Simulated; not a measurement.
# C2H8GeO3: a short trajectory

What does C2H8GeO3 do in its first 25 fs with a Langevin thermostat, with the temperature set to 700 K?

Method: PBE/6-31G*; program: unnamed code, Gaussian basis.

## Step 1: The geometry

An earlier PBE0-D4 in a triple-zeta def2 set relaxation fixed the geometry.

SMILES `C[CH2][Ge]([OH])([OH])[OH]`, 14 atoms, charge 0, spin multiplicity 1.

Atoms are counted from 1 here; the program's logs count them from 0.

Bond lengths: C1–C2 1.524 Å, C1–H7 1.093 Å, C1–H8 1.092 Å, C1–H9 1.092 Å, C2–Ge3 1.930 Å, C2–H10 1.093 Å, C2–H11 1.093 Å, Ge3–O4 1.775 Å, Ge3–O5 1.776 Å, Ge3–O6 1.774 Å, O4–H12 0.961 Å, O5–H13 0.960 Å, O6–H14 0.961 Å. Angles: C2–C1–H7 110.9°, C2–C1–H8 111.3°, C2–C1–H9 111.4°, H7–C1–H8 107.6°, H7–C1–H9 107.8°, H8–C1–H9 107.7°, C1–C2–Ge3 112.8°, C1–C2–H10 111.5°, C1–C2–H11 111.5°, Ge3–C2–H10 107.0°, Ge3–C2–H11 106.9°, H10–C2–H11 106.9°, C2–Ge3–O4 111.2°, C2–Ge3–O5 111.4°, C2–Ge3–O6 112.0°, O4–Ge3–O5 106.9°, O4–Ge3–O6 107.8°, O5–Ge3–O6 107.4° and more.

## Step 2: Dynamics

Input file in.yaml:

```yaml
crystal:
  periodic: [false, false, false]
  atoms:
    - {symbol: C, position_ang: [0.901279, -1.134470, 1.373763]}
    - {symbol: C, position_ang: [0.677275, -0.987860, -0.126183]}
    - {symbol: Ge, position_ang: [-0.424390, 0.533609, -0.571335]}
    - {symbol: O, position_ang: [-2.087304, 0.313258, 0.008629]}
    - {symbol: O, position_ang: [0.190925, 2.020955, 0.178613]}
    - {symbol: O, position_ang: [-0.493786, 0.812773, -2.321873]}
    - {symbol: H, position_ang: [1.535182, -1.997491, 1.590740]}
    - {symbol: H, position_ang: [-0.042951, -1.275868, 1.904169]}
    - {symbol: H, position_ang: [1.387366, -0.250360, 1.791581]}
    - {symbol: H, position_ang: [0.186893, -1.870218, -0.545511]}
    - {symbol: H, position_ang: [1.621831, -0.864382, -0.662278]}
    - {symbol: H, position_ang: [-2.381432, 1.076849, 0.511795]}
    - {symbol: H, position_ang: [0.318626, 2.710532, -0.477685]}
    - {symbol: H, position_ang: [-1.402313, 0.883471, -2.625624]}
basis:
  gaussian: {orbitals: "6-31G*"}
hamiltonian: {xc: {name: PBE}}
md: {timestep: 0.5 fs, n_steps: 50, ensemble: nvt_langevin, temperature: 700, initial_velocities: maxwell_boltzmann, friction: 0.01, seed: 936}
```

Launch:

```sh
$ dft run in.yaml --threads 4 --pin off --events-out ev --progress --plain --max-ram 11315MiB
```

The program printed (excerpt; [...] marks lines left out):

```text
Functional definition: PBE
  name "PBE"
  cite "Perdew, Burke & Ernzerhof, Phys. Rev. Lett. 77, 3865 (1996) doi:10.1103/PhysRevLett.77.3865"
  parent pbe
[...]
1462 factors; their error is unknown
[...]
mean field -64839.83598428 eV, -2382.8200224029 hartree, gradient 5.3e-5 eV, S^2 0.000000; 0 other end points of the search recorded, 0 dependent functions left out
[...]
reference -64839.83602457 eV, -2382.8200238837 hartree; 38, 38 occupied and 88, 88 virtual orbitals, 1462 factors
md step     0: t =     0.00 fs  T =   650.0 K  F+E_penalty+E_count = -64839.83598428 eV  E_kin = 1.176266 eV  (29 SCF iters)
[...]
md step    12: t =     6.00 fs  T =   330.2 K  F+E_penalty+E_count = -64839.31347109 eV  E_kin = 0.597536 eV  (32 SCF iters)
[...]
md step    24: t =    12.00 fs  T =   434.4 K  F+E_penalty+E_count = -64839.54970273 eV  E_kin = 0.786151 eV  (32 SCF iters)
[...]
md step    36: t =    18.00 fs  T =   313.9 K  F+E_penalty+E_count = -64839.27917707 eV  E_kin = 0.568110 eV  (33 SCF iters)
[...]
md step    48: t =    24.00 fs  T =   290.8 K  F+E_penalty+E_count = -64839.28966910 eV  E_kin = 0.526165 eV  (34 SCF iters)
[...]
md step    49: t =    24.50 fs  T =   241.6 K  F+E_penalty+E_count = -64839.24730636 eV  E_kin = 0.437287 eV  (34 SCF iters)
[...]
md step    50: t =    25.00 fs  T =   253.5 K  F+E_penalty+E_count = -64839.25025598 eV  E_kin = 0.458819 eV  (31 SCF iters)
Total energy: -64839.25029518 eV, -2382.7984987256 hartree
Atom 0 at     0.785640    -1.150084     1.382214 Å, force    -1.015790    -0.789766    -1.056746 eV/Å
Atom 1 at     0.612746    -1.091456    -0.226413 Å, force    -3.330666    -0.399412     3.218606 eV/Å
Atom 2 at    -0.446117     0.540890    -0.578132 Å, force     1.245864    -0.200674    -0.246172 eV/Å
Atom 3 at    -2.054628     0.291367     0.224186 Å, force     0.054299     0.488232    -0.198073 eV/Å
Atom 4 at     0.289610     2.014227     0.184487 Å, force     1.831283     0.953417    -0.920703 eV/Å
Atom 5 at    -0.348541     0.867147    -2.393604 Å, force     0.674587    -0.580110     1.186291 eV/Å
Atom 6 at     1.340368    -2.023848     1.792121 Å, force    -0.530154    -0.240058    -0.503140 eV/Å
Atom 7 at    -0.217230    -1.036699     1.888001 Å, force     0.722924    -0.346403    -0.377133 eV/Å
Atom 8 at     1.388333    -0.343679     1.721986 Å, force     0.656603     1.455346     0.213644 eV/Å
Atom 9 at    -0.042347    -1.939629    -0.583518 Å, force     0.846190     0.473224     0.105132 eV/Å
Atom 10 at     1.518882    -0.997462    -0.703640 Å, force     2.430055    -0.105808    -1.513232 eV/Å
Atom 11 at    -2.302190     1.097605     0.739369 Å, force     0.180137    -0.202834    -0.302444 eV/Å
Atom 12 at     1.137306     2.341272    -0.350183 Å, force    -2.343153    -1.025020     1.160635 eV/Å
Atom 13 at    -1.247881     1.101140    -2.596203 Å, force    -1.422179     0.519867    -0.766665 eV/Å
Dipole moment:     0.051984     0.080841     0.048276 e Å
```

Wall time 92 s (4 threads of Arm Neoverse V2, shared host).

## Step 3: Frames and traces

One row in 4; energies are counted from the first frame:

| time (fs) | T (K) | potential (meV) | C2–H11 (Å) |
| --- | --- | --- | --- |
| 0.0 | 650 | 0.0 | 1.093 |
| 2.0 | 513 | 274.5 | 1.034 |
| 4.0 | 417 | 388.3 | 1.072 |
| 6.0 | 330 | 522.5 | 1.154 |
| 8.0 | 350 | 451.9 | 1.181 |
| 10.0 | 426 | 213.0 | 1.123 |
| 12.0 | 434 | 286.3 | 1.034 |
| 14.0 | 363 | 423.1 | 1.031 |
| 16.0 | 355 | 498.4 | 1.123 |
| 18.0 | 314 | 556.8 | 1.199 |
| 20.0 | 301 | 551.7 | 1.182 |
| 22.0 | 430 | 280.6 | 1.091 |
| 24.0 | 291 | 546.3 | 1.018 |

Positions (Å) and forces (eV/Å) at 25.0 fs:

```xyz
14

C     0.786   -1.150    1.382   -1.016   -0.790   -1.057
C     0.613   -1.091   -0.226   -3.331   -0.399    3.219
Ge   -0.446    0.541   -0.578    1.246   -0.201   -0.246
O    -2.055    0.291    0.224    0.054    0.488   -0.198
O     0.290    2.014    0.184    1.831    0.953   -0.921
O    -0.349    0.867   -2.394    0.675   -0.580    1.186
H     1.340   -2.024    1.792   -0.530   -0.240   -0.503
H    -0.217   -1.037    1.888    0.723   -0.346   -0.377
H     1.388   -0.344    1.722    0.657    1.455    0.214
H    -0.042   -1.940   -0.584    0.846    0.473    0.105
H     1.519   -0.997   -0.704    2.430   -0.106   -1.513
H    -2.302    1.098    0.739    0.180   -0.203   -0.302
H     1.137    2.341   -0.350   -2.343   -1.025    1.161
H    -1.248    1.101   -2.596   -1.422    0.520   -0.767
```

## Step 4: Outcome

```
                         quantity                          value
                           length             50 steps of 0.5 fs
temperature, first and last frame                     650, 254 K
         temperature, second half  mean 348 K, from 242 to 430 K
           swing of the potential                        589 meV
                  range of C2–H11               1.017 to 1.203 Å
```

**Reading.** From 650 K at the start the temperature swings between 242 and 650 K: with 14 atoms it has no steady value yet; energy flows between kinetic and potential parts, and any thermostat adds or takes heat. C2–H11 swings most, by 0.19 Å; no bond breaks. A run of 25 fs gives no averages.
